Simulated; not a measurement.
# Zr3O (001): surface energy and levels, part 2 of 3

The task, for Zr3O: compute energy, relaxation and work function or band edges of the (001) face.

DFT PBE, scalar-relativistic, plane waves, PAW. Earlier steps stand in the parts before.

### Step 4. Single point on the unrelaxed (001) slab

The COD entry's cell or inner coordinates are ideal or old and differ from later refinements, so a difference from it is no clean test against experiment.

A dipole layer in the vacuum cancels the field that periodic copies would set up if the slab's two faces differ.

input.yaml reads:

```yaml
crystal:
  lattice:
    - [5.6503126022, 0.0, 0.0]
    - [-2.8251563011, 4.8933142528, 0.0]
    - [0.0, 0.0, 28.0383795458]
  atoms:
    - { symbol: O, position: [0.3333333333, 0.6666666667, 0.2674904942] }
    - { symbol: Zr, position: [0.6606306426, 0.0, 0.3139923953] }
    - { symbol: Zr, position: [0.0, 0.6606306426, 0.3139923953] }
    - { symbol: Zr, position: [0.3393693574, 0.3393693574, 0.3139923953] }
    - { symbol: O, position: [0.6666666667, 0.3333333333, 0.3604942965] }
    - { symbol: Zr, position: [0.0, 0.3393693574, 0.4069961977] }
    - { symbol: Zr, position: [0.6606306426, 0.6606306426, 0.4069961977] }
    - { symbol: Zr, position: [0.3393693574, 0.0, 0.4069961977] }
    - { symbol: O, position: [0.3333333333, 0.6666666667, 0.4534980988] }
    - { symbol: Zr, position: [0.6606306426, 0.0, 0.5] }
    - { symbol: Zr, position: [0.0, 0.6606306426, 0.5] }
    - { symbol: Zr, position: [0.3393693574, 0.3393693574, 0.5] }
    - { symbol: O, position: [0.6666666667, 0.3333333333, 0.5465019012] }
    - { symbol: Zr, position: [0.0, 0.3393693574, 0.5930038023] }
    - { symbol: Zr, position: [0.6606306426, 0.6606306426, 0.5930038023] }
    - { symbol: Zr, position: [0.3393693574, 0.0, 0.5930038023] }
    - { symbol: O, position: [0.3333333333, 0.6666666667, 0.6395057035] }
    - { symbol: Zr, position: [0.6606306426, 0.0, 0.6860076047] }
    - { symbol: Zr, position: [0.0, 0.6606306426, 0.6860076047] }
    - { symbol: Zr, position: [0.3393693574, 0.3393693574, 0.6860076047] }
    - { symbol: O, position: [0.6666666667, 0.3333333333, 0.7325095058] }
basis:
  ecutwfc: 420
kpoints:
  mp_grid: { grid: [6, 6, 1] }
hamiltonian:
  xc: pbe
scf:
  occupations: { method: gaussian, width: 0.1 }
output:
  forces: true
  stress: true
  eigenvalues: true
  write_density: true
  write_potential: true
  elf: true
  volumetric_format: npy
efield:
  axis: 3
  dipole_correction: true
  ramp_width: 0.04
```

Run with:

```
$ dft run input.yaml --threads 2 --pin off --max-ram 5120MiB --backend cpu --events-out ev --progress --plain --runs-dir out
```

Output:

```text
Warning: RAYON_NUM_THREADS=2 ignored (pool sized by the plan → 2); use --threads N
Engine: dft, aarch64-unknown-linux-gnu
Pseudopotentials: kind: paw
Pseudopotential: O, paw, valence charge 6, recommended cutoff 420 eV (normal), O.paw
Pseudopotential: Zr, paw, valence charge 12, recommended cutoff 420 eV (normal), Zr.paw
Functional definition: PBE
  parameter kappa = 0.804
  parameter beta = 0.06672455060314922
  exchange = pbe_x(kappa = kappa, mu = beta*pi^2/3)
  correlation = pbe_c(beta = beta)
Crystal: 21 atoms, lattice volume = 775.226 Å³
Basis set: ecut = 420 eV, 15165 PW (Γ), exchange–correlation on 80×80×384 points (8 copies of the dense FFT grid, shifted against one another)
Bands: 130, of which v1, the nominal top of the filled ones, is band 108 counted from 1 (107 counted from 0)
Symmetry: 3 space group operations
k-points: 8 of 36 (time reversal used)
Non-local potential: O, projectors of the file, l = 0: 2, l = 1: 2, l = 2: 1
Non-local potential: Zr, projectors of the file, l = 0: 3, l = 1: 2, l = 2: 2, l = 3: 2
PAW form: soft (Blöchl's): semilocal exchange-correlation on the pseudo side does not see the compensation charge
PAW one-centre angular grid: O, 110 points (default); XC on 64 Gauss nodes
PAW one-centre angular grid: Zr, 590 points (default); XC on 64 Gauss nodes
Initial density: superposition of atomic densities (neutral atoms: chi_scale 0, normalization atom), corrected by the library's trained network
Initial wavefunctions: pseudopotential atomic-orbital guess
Functional: x = pbe(κ = 0.804, μ = 0.2195149727645171), c = pbe(β = 0.06672455060314922)
SCF iter   1: F=—  HF=-66174.071538 eV  |F-HF|=—  |Δ(HF+E_count)|=         —  Δρ=7.03e-3  dr2=1.58e0  ethr=1.77e-3  p=0.000 e·Å  D=4.07e-15 V/Å  ΔV_dip=-0.00 eV  dr2_dipole=1.96e-6  V_vac-E_F(+/−)=4.23/4.23 eV  ⟨swp⟩=8.0  Hψ=4629  notcnv=0
efield: sawtooth ramp at fractional position 0.9800 (placed from the atoms, in the widest stretch of the axis that holds none; the zero of the levels goes with the place), width 0.0400; the density the first Hamiltonian is built on has a dipole p = 0.000 e·Å; the dipole correction subtracts the counter field D = 4.07e-15 V/Å, which shifts the + side's vacuum level by -0.00 eV against the − side's; the planar-averaged density in the ramp window peaks in size at 3.0e-5 e/Å³
preconditioner: auto → LDOS  [metal: Δε(μ)=0.021 eV  Ē_g=4.550 eV  σ=0.100 eV  W_gap=0.12  n_scr=108 (ndim 8)  ℏωp=12.2 eV  f_vac=0.473  D(μ)=16.75/eV (n_scr^D=94)  β→1.0]
SCF iter   2: F=—  HF=-66174.066275 eV  |F-HF|=—  |Δ(HF+E_count)|=   5.26e-3  Δρ=7.58e-3  dr2=6.14e-1  ethr=7.32e-4  p=-0.000 e·Å  D=-5.42e-6 V/Å  ΔV_dip=0.00 eV  dr2_dipole=6.89e-7  V_vac-E_F(+/−)=4.40/4.40 eV  ⟨swp⟩=2.0  Hψ=1677  notcnv=0  defer=78
SCF iter   3: F=—  HF=-66173.989090 eV  |F-HF|=—  |Δ(HF+E_count)|=   7.72e-2  Δρ=2.18e-3  dr2=3.25e-2  ethr=2.84e-4  p=-0.000 e·Å  D=-3.28e-6 V/Å  ΔV_dip=0.00 eV  dr2_dipole=3.22e-7  V_vac-E_F(+/−)=4.40/4.40 eV  ⟨swp⟩=2.0  Hψ=1430  notcnv=0  defer=78
SCF iter   4: F=—  HF=-66173.983919 eV  |F-HF|=—  |Δ(HF+E_count)|=   5.17e-3  Δρ=4.83e-4  dr2=2.04e-3  ethr=1.51e-5  p=-0.000 e·Å  D=-1.75e-6 V/Å  ΔV_dip=0.00 eV  dr2_dipole=9.67e-8  V_vac-E_F(+/−)=4.41/4.41 eV  ⟨swp⟩=2.2  Hψ=1516  notcnv=0  defer=65
SCF iter   5: F=—  HF=-66173.984185 eV  |F-HF|=—  |Δ(HF+E_count)|=   2.66e-4  Δρ=2.15e-4  dr2=4.26e-4  ethr=9.42e-7  p=-0.000 e·Å  D=-6.21e-7 V/Å  ΔV_dip=0.00 eV  dr2_dipole=8.13e-9  V_vac-E_F(+/−)=4.41/4.41 eV  ⟨swp⟩=2.8  Hψ=1421  notcnv=0  defer=65
SCF iter   6: F=—  HF=-66173.984238 eV  |F-HF|=—  |Δ(HF+E_count)|=   5.27e-5  Δρ=5.34e-5  dr2=6.25e-5  ethr=1.97e-7  p=-0.000 e·Å  D=-2.04e-7 V/Å  ΔV_dip=0.00 eV  dr2_dipole=2.20e-11  V_vac-E_F(+/−)=4.40/4.40 eV  ⟨swp⟩=2.0  Hψ=1330  notcnv=0  defer=65
SCF iter   7: F=—  HF=-66173.984960 eV  |F-HF|=—  |Δ(HF+E_count)|=   7.23e-4  Δρ=1.81e-5  dr2=5.68e-6  ethr=2.89e-8  p=-0.000 e·Å  D=-5.23e-8 V/Å  ΔV_dip=0.00 eV  dr2_dipole=2.60e-11  V_vac-E_F(+/−)=4.40/4.40 eV  ⟨swp⟩=2.0  Hψ=1353  notcnv=0  defer=65
SCF iter   8: F=—  HF=-66173.984963 eV  |F-HF|=—  |Δ(HF+E_count)|=   3.10e-6  Δρ=6.78e-6  dr2=6.57e-7  ethr=2.63e-9  p=-0.000 e·Å  D=-8.52e-9 V/Å  ΔV_dip=0.00 eV  dr2_dipole=2.66e-12  V_vac-E_F(+/−)=4.40/4.40 eV  ⟨swp⟩=2.4  Hψ=1699  notcnv=0  defer=65
SCF iter   9: F=—  HF=-66173.984963 eV  |F-HF|=—  |Δ(HF+E_count)|=   2.22e-7  Δρ=2.52e-6  dr2=1.03e-7  ethr=4.63e-11  p=-0.000 e·Å  D=-6.88e-9 V/Å  ΔV_dip=0.00 eV  dr2_dipole=3.42e-12  V_vac-E_F(+/−)=4.40/4.40 eV  ⟨swp⟩=21.5  Hψ=9022  notcnv=0
SCF iter  10: F=-66173.984964 eV  HF=-66173.984963 eV  |F-HF|=1.72e-8  |Δ(HF+E_count)|=   7.28e-8  Δρ=9.34e-7  dr2=8.33e-9  ethr=4.63e-11  p=-0.000 e·Å  D=-1.88e-9 V/Å  ΔV_dip=0.00 eV  dr2_dipole=1.70e-13  V_vac-E_F(+/−)=4.40/4.40 eV  ⟨swp⟩=10.2  Hψ=7045  notcnv=0
SCF 1 converged in 10 iterations: F = -66173.984964 eV  dr2 = 8.33e-9
WARN: The input density's exchange-correlation potential varies sharply where the density is thin. Do not read a vacuum level from v_tot or v_xc, or from such a field of the output density. On a cell that repeats whose density bears no net charge and no dipole along the vacuum's axis use v_es (v_loc + v_h of the components); under efield.dipole_correction with no amplitude use v_es + v_field, which holds any external_charges[].barrier, or the levels of the report's work_function block, which leave it out; under a non-zero efield.amplitude the vacuum is tilted and has no level; on a cell that repeats and bears such a dipole with no correction it is tilted too, and efield.dipole_correction with no amplitude gives each side of its ramp a level where efield: is served; in a cell that repeats whose density bears a net charge (total_charge, or a fill off its count) it is curved and has none; of a slab under crystal.periodic whose density bears no net charge use v_es, which has a level on each side, short of where the two are joined; of another it falls or rises all the way out and has none; of a slab beside external_charges read slab_vacuum_level instead, which it has where they leave it neutral. The grid or the basis barely resolves most such structure, and the values can differ between equally converged runs; as a rule a tighter scf.convergence.dr2_threshold does not remove it. Where the density itself ripples (under the LDA too) a higher basis.ecutwfc lessens it. The files hold the spikes' plane waves up to the density's cutoff. Files: v_tot and the like, and their columns of v_z.tsv (output.write_potential); v_xc and the like, and their columns of v_comp_z.tsv (output.write_potential_components); where files of the output density stand in their place, no point of their own thin density is over the threshold below, and this is of outcome.potential() and, of a run that writes arrays (npy), the arrays of these names. Measured: with its Gaussian average of σ = 0.25 Å subtracted twice, the exchange-correlation potential is over 0.1 eV at 2 of the grid points where the equally averaged density (valence and model cores) is under 1e-3 e/Å³, and 0.104 eV at the most among them, at an averaged density of 4.4e-8 e/Å³. See output.write_potential in the manual, Limitations
SCF converged after 10 iterations
Free energy (F): -66173.984964 eV
Harris-Foulkes:  -66173.984963 eV  (|F-HF|=1.72e-8)
Internal energy: -66173.900045 eV  (E = F + TS)
E sigma→0 (E₀):  -66173.942504 eV
Entropy (-TS):   -0.084919 eV (-4.044 meV/atom)
Fermi energy:    4.693145 eV
Dipole field:    D = -0.000000 V/Å  (p = -0.000001 e·Å, saw-weighted, corrected)
Work function:   Φ+ = 4.3983 eV   Φ− = 4.3984 eV
Levels:          The Fermi level and band energies are counted from a zero that moves with the ramp; work functions are not
--- Per-component energies (eV) ---
  E_band       = -3392.771998
  E_kinetic    = 6034.251393
  E_local      = -207808.682273  (includes V_loc(G=0)·N_el)
  E_nonlocal   = 1483.299014
  E_hartree    = 100869.173240
  E_xc         = -2864.700905
  E_vxc        = -3425.116665  (∫ρ·V_xc dr)
  E_paw        = -45254.780845  (= ΣΔE_a)
  E_vpaw       = -1414.885285  (= ΣTr[D̂ρ^β])
  E_aug_tail   = 0.014788  (compensation charges beyond the density's cutoff)
  E_efield     = 0.000000  (sawtooth field / dipole correction)
  E_vefield    = 0.000000  (∫n·V_field dr)
  E_ewald      = 81367.525543
  E_smearing   = -0.084919  (= −TS)
  E_closure    = -0.000000  (closes the sum)
  Σ components = -66173.984964   (vs F -66173.984964, Δ=0.00e0)
--- Forces (eV/Å), atoms counted from 1 ---
  atom   1  O     -0.00000000    -0.00000000     3.05634960
  atom   2  Zr    -0.72196032    -1.10806061    -0.76818103
  atom   3  Zr     1.32058880    -0.07120567    -0.76818103
  atom   4  Zr    -0.59862848     1.17926628    -0.76818103
  atom   5  O     -0.00000000     0.00000000     0.29712034
  atom   6  Zr     0.02867596     0.20083346    -0.39361588
  atom   7  Zr    -0.18826486    -0.07558262    -0.39361588
  atom   8  Zr     0.15958890    -0.12525084    -0.39361588
  atom   9  O      0.00000000    -0.00000000    -0.10611386
  atom  10  Zr    -0.00674085     0.00000281     0.00000340
  atom  11  Zr     0.00336799    -0.00583915     0.00000340
  atom  12  Zr     0.00337286     0.00583634     0.00000340
  atom  13  O     -0.00000000     0.00000000     0.10611322
  atom  14  Zr    -0.18826755     0.07558249     0.39361178
  atom  15  Zr     0.02867742    -0.20083573     0.39361178
  atom  16  Zr     0.15959014     0.12525324     0.39361178
  atom  17  O      0.00000000    -0.00000000    -0.29712032
  atom  18  Zr    -0.72196036     1.10806054     0.76818173
  atom  19  Zr    -0.59862839    -1.17926628     0.76818173
  atom  20  Zr     1.32058875     0.07120574     0.76818173
  atom  21  O      0.00000000     0.00000000    -3.05634956
  max |Σ_I F_I| component: 5.99e-7 eV/Å
--- Stress (GPa, compression-positive) ---
       -2.013113      -0.000000       0.000000
        0.000000      -2.013113       0.000000
        0.000000       0.000000      -2.418338
  P = ⅓ Tr σ = -2.1482 GPa (-21.482 kbar)
--- Band table (eV; the first three rows and the last of 8) ---
  k-point 0: bands = ["-44.5406", "-44.5405", "-44.4489", "-44.4489", "-44.4489", "-44.4489", "-44.1956", "-44.1456", "-44.0946", "-44.0607", "-44.0607", "-44.0577", "-44.0577", "-44.0508", "-44.0508", "-23.2111", "-23.1146", "-22.8877", "-22.7268", "-22.7268", "-22.7117", "-22.7097", "-22.7097", "-22.6948", "-22.6326", "-22.6245", "-22.6066", "-22.6066", "-22.5904", "-22.5904", "-22.5883", "-22.4846", "-22.4846", "-22.3935", "-22.3653", "-22.3554", "-22.3271", "-22.3271", "-22.2831", "-22.2831", "-22.2273", "-22.1997", "-22.1997", "-22.1984", "-22.1984", "-22.1292", "-22.1128", "-22.1106", "-22.1106", "-22.0888", "-22.0888", "-21.9490", "-21.9490", "-21.8755", "-21.8610", "-21.8610", "-21.8188", "-21.8188", "-21.7843", "-21.7843", "-15.8003", "-15.5679", "-15.2876", "-15.0642", "-13.0667", "-13.0667", "-2.5395", "-2.5395", "-2.4162", "-2.2585", "-2.2061", "-2.2061", "-1.9886", "-1.7831", "-1.7831", "-1.6645", "-1.4332", "-1.4332", "0.1821", "0.5111", "0.7341", "0.7341", "0.7349", "0.7349", "0.8696", "1.3379", "2.0575", "2.7409", "3.1208", "3.2009", "3.3252", "3.3252", "3.3561", "3.4997", "3.5042", "3.5042", "3.5432", "3.7689", "3.7689", "4.1498", "4.1498", "4.5356", "4.5356", "4.5825", "4.6273", "4.6623", "4.6623", "4.7209", "4.7331", "4.9683", "4.9683", "5.0134", "5.0939", "5.0939", "5.2663", "5.3238", "5.3238", "5.4886", "5.4886", "5.6643", "5.6867", "5.9931", "5.9931", "6.2720", "6.2720", "6.7071", "6.7071", "6.8229", "6.8525", "6.8525"]
  k-point 1: bands = ["-44.5335", "-44.5335", "-44.4533", "-44.4533", "-44.4516", "-44.4516", "-44.1868", "-44.1389", "-44.0898", "-44.0720", "-44.0682", "-44.0619", "-44.0602", "-44.0485", "-44.0482", "-23.1882", "-23.1156", "-22.9357", "-22.8024", "-22.7733", "-22.7442", "-22.7158", "-22.6914", "-22.6682", "-22.6484", "-22.6145", "-22.5839", "-22.5806", "-22.5534", "-22.5220", "-22.5179", "-22.4945", "-22.4507", "-22.3957", "-22.3919", "-22.3787", "-22.3293", "-22.2862", "-22.2672", "-22.2644", "-22.2392", "-22.2204", "-22.2130", "-22.2106", "-22.1761", "-22.1416", "-22.1134", "-22.0962", "-22.0839", "-22.0741", "-22.0534", "-21.9549", "-21.9482", "-21.9014", "-21.8915", "-21.8847", "-21.8417", "-21.8324", "-21.8263", "-21.7925", "-15.7480", "-15.5480", "-15.3028", "-15.1040", "-13.0702", "-13.0702", "-2.5297", "-2.5282", "-2.3725", "-2.2226", "-2.2135", "-2.2012", "-1.9535", "-1.8268", "-1.8015", "-1.6303", "-1.4828", "-1.4737", "0.3675", "0.5258", "0.7095", "0.7123", "0.7377", "0.7740", "0.9283", "1.4517", "2.1768", "2.7871", "2.9579", "3.0139", "3.0940", "3.1301", "3.1577", "3.3228", "3.4440", "3.5621", "3.6734", "3.7288", "3.8632", "4.0592", "4.1009", "4.1852", "4.3214", "4.4151", "4.4535", "4.5697", "4.6907", "4.7230", "4.8530", "4.8975", "4.9868", "5.0342", "5.1285", "5.1932", "5.2655", "5.3067", "5.4627", "5.5868", "5.6065", "5.6720", "5.7483", "6.0916", "6.1539", "6.2379", "6.3087", "6.5163", "6.6627", "6.7216", "6.7835", "6.9744"]
  k-point 2: bands = ["-44.5149", "-44.5149", "-44.4674", "-44.4674", "-44.4564", "-44.4564", "-44.1630", "-44.1211", "-44.0967", "-44.0791", "-44.0765", "-44.0752", "-44.0648", "-44.0507", "-44.0482", "-23.1323", "-23.1097", "-22.9801", "-22.8571", "-22.8043", "-22.7704", "-22.7059", "-22.6951", "-22.6676", "-22.6602", "-22.6210", "-22.5982", "-22.5006", "-22.4927", "-22.4803", "-22.4499", "-22.4380", "-22.4305", "-22.4095", "-22.3948", "-22.3841", "-22.3658", "-22.3405", "-22.2950", "-22.2658", "-22.2576", "-22.2368", "-22.2112", "-22.1739", "-22.1317", "-22.1222", "-22.1025", "-22.0699", "-22.0517", "-22.0349", "-22.0122", "-21.9967", "-21.9717", "-21.9618", "-21.9223", "-21.8990", "-21.8764", "-21.8685", "-21.8484", "-21.8225", "-15.6204", "-15.5002", "-15.3430", "-15.2081", "-13.0772", "-13.0772", "-2.5053", "-2.4969", "-2.3420", "-2.2123", "-2.1768", "-2.1381", "-1.9330", "-1.8951", "-1.7900", "-1.6084", "-1.5843", "-1.5308", "0.5305", "0.5410", "0.6674", "0.6683", "0.7975", "0.8051", "1.3099", "1.8405", "2.4598", "2.5783", "2.6136", "2.6958", "2.8382", "3.0543", "3.1358", "3.2322", "3.2614", "3.4261", "3.4814", "3.6850", "3.7501", "3.7910", "3.8260", "3.9130", "4.0277", "4.1440", "4.2434", "4.3845", "4.4710", "4.5350", "4.6076", "4.8309", "4.9369", "5.0603", "5.1220", "5.4006", "5.5743", "5.5912", "5.7263", "5.7525", "5.8572", "5.8772", "5.9807", "6.0846", "6.1456", "6.4516", "6.5483", "6.6650", "6.7046", "6.8615", "6.8850", "7.0806"]
  k-point 7: bands = ["-44.4846", "-44.4846", "-44.4823", "-44.4823", "-44.4719", "-44.4719", "-44.1204", "-44.1204", "-44.1042", "-44.0912", "-44.0912", "-44.0792", "-44.0592", "-44.0592", "-44.0511", "-23.0599", "-23.0599", "-22.9183", "-22.9183", "-22.7687", "-22.7687", "-22.6961", "-22.6944", "-22.6615", "-22.6615", "-22.6395", "-22.6395", "-22.6300", "-22.6278", "-22.4673", "-22.4148", "-22.4148", "-22.3924", "-22.3924", "-22.3741", "-22.3403", "-22.3377", "-22.3096", "-22.3096", "-22.3029", "-22.3029", "-22.2452", "-22.2452", "-22.2331", "-22.1914", "-22.0887", "-22.0661", "-22.0661", "-22.0433", "-22.0044", "-22.0044", "-22.0021", "-21.9361", "-21.9361", "-21.9154", "-21.9154", "-21.9103", "-21.8405", "-21.8405", "-21.8365", "-15.4262", "-15.4262", "-15.4007", "-15.4007", "-13.0826", "-13.0826", "-2.5598", "-2.3516", "-2.3516", "-2.2719", "-2.1469", "-2.1469", "-1.8841", "-1.8719", "-1.8719", "-1.6258", "-1.6258", "-1.5348", "0.5790", "0.5816", "0.6115", "0.6115", "0.7793", "0.7793", "2.1605", "2.1605", "2.1630", "2.4867", "2.5997", "2.5997", "2.8092", "2.9941", "2.9941", "3.0681", "3.1151", "3.2344", "3.2344", "3.3303", "3.5611", "3.5776", "3.5776", "3.9311", "3.9408", "3.9408", "4.1565", "4.1565", "4.2536", "4.7680", "4.7680", "5.0037", "5.0761", "5.0960", "5.0960", "5.4291", "5.5172", "5.5172", "5.6013", "5.8592", "6.2858", "6.2858", "6.3103", "6.6358", "6.6358", "6.7579", "6.7579", "6.9410", "6.9410", "7.3253", "7.3253", "7.3507"]
```

Wall time 90 s (2 threads of Arm Neoverse V1, shared host); peak memory 1.6 GiB.

This gives work function 4.40 eV.

Density in a lattice plane of the grid's cell (edges 5.65 and 28.04 Å, at 0.333 of the third edge), which holds Zr and O.

Ten even steps from ' ' (0.00 e/Å³) to '@' (6.91 e/Å³):
```
            
            
            
            
        ==  
    ++      
            
++        ..
        @@  
  ..==..    
            
++..      ..
        ##  
    ++      
            
            
            
            
            
            
```
Columns run along the first of these edges and rows up along the second, over one cell in 6 and 20 even steps from the bottom left corner. Atoms in the plane (fractional): Zr at (0.34, 0.31), O at (0.67, 0.36), Zr at (1.00, 0.41), Zr at (0.34, 0.50), O at (0.67, 0.55), Zr at (1.00, 0.59), Zr at (0.34, 0.69), O at (0.67, 0.73).

ELF in the same plane.

Values, 12 rows by 6 columns:
```
0.00 0.00 0.00 0.00 0.00 0.00
0.00 0.00 0.00 0.00 0.00 0.00
0.08 0.12 0.02 0.62 0.82 0.59
0.70 0.22 0.80 0.25 0.27 0.37
0.41 0.36 0.69 0.14 0.44 0.35
0.74 0.44 0.13 0.48 0.19 0.18
0.42 0.35 0.69 0.24 0.22 0.43
0.70 0.28 0.80 0.17 0.74 0.20
0.08 0.06 0.02 0.15 0.60 0.27
0.00 0.00 0.00 0.00 0.00 0.00
0.00 0.00 0.00 0.00 0.00 0.00
0.00 0.00 0.00 0.00 0.00 0.00
```
Columns run along the first of these edges and rows up along the second, over one cell in 6 and 12 even steps from the bottom left corner. Atoms in the plane (fractional): Zr at (0.34, 0.31), O at (0.67, 0.36), Zr at (1.00, 0.41), Zr at (0.34, 0.50), O at (0.67, 0.55), Zr at (1.00, 0.59), Zr at (0.34, 0.69), O at (0.67, 0.73).

Both are smooth fields of the valence electrons: close to the nuclei they are not physical.

Outside the cores ELF peaks at 0.85 beside O, off the lines to its neighbours, 0.6 Å from O; 0.85 in the shell around O, 0.6 Å from O; 0.75 outside the outer layer, 2.2 Å from Zr.

(Part 2 of 3 ends here.)
